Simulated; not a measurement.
# TiHgO3: the effect of Hubbard term

The system is TiHgO3.

```xyz
5
Lattice="3.9213 0.0000 0.0000 0.0000 3.9213 0.0000 0.0000 0.0000 3.9213" Properties=species:S:1:pos:R:3 pbc="T T T"
Hg    0.0000    0.0000    0.0000
Ti    1.9607    1.9607    1.9607
O     0.0000    1.9607    1.9607
O     1.9607    0.0000    1.9607
O     1.9607    1.9607    0.0000
```

The cell comes from a database or a generator and needn't be the stable form of this composition.

Alike in all runs:

* Program: an electronic-structure code
* Task: projected density of states
* Functional: LDA
* Potentials or basis: built-in PAW
* Cutoff: 420 eV (not typed: the program's choice for these potentials)
* k mesh: 7 × 7 × 7
* Occupations: fermi-dirac, width 0.05 eV
* Spin: no spin polarisation
* Hubbard projectors: ortho-atomic (the default)
* Double counting: fll (the default)

| Hubbard term | pressure (GPa) |
| --- | --- |
| none | -13.0 |
| Ti d U = 1 eV | -12.6 |
| Ti d U = 2 eV | -12.2 |
| Ti d U = 3 eV | -11.7 |
| Ti d U = 4 eV | -11.3 |
| Ti d U = 5 eV | -10.8 |
| Ti d U = 6 eV | -10.3 |
| Ti d U = 8 eV | ? |

**Question.** What does the run with Hubbard term Ti d U = 8 eV give?

**Answer.** Pressure -9.2 GPa.

Worked out: A straight line through the other rows of the pressure, of slope 0.45 GPa per eV, extrapolates to -9.4 GPa, against the run's -9.2.

Caveats: the PAW data sets come from PBE, with cores solved anew for the run's functional, which leaves a small shift of forces and pressure; the density of states is complete only up to the lowest level of the last band computed; U without spin polarisation on a metal has little footing (some runs); semilocal functionals often make such compounds metallic where correlation or magnetic order opens a gap, which also shifts bond lengths (some runs).

Run times: 8 timed runs behind this (inputs of 5 atoms) took 4.4 to 6.2 s of wall time each (median 5.9 s), on 2 threads of Arm Neoverse V1. Launch command: `dft run input.yaml --threads 2 --pin off --max-ram 5632MiB --backend cpu --events-out ev --progress --plain --runs-dir out`. The hosts were shared, and the program was a development build.
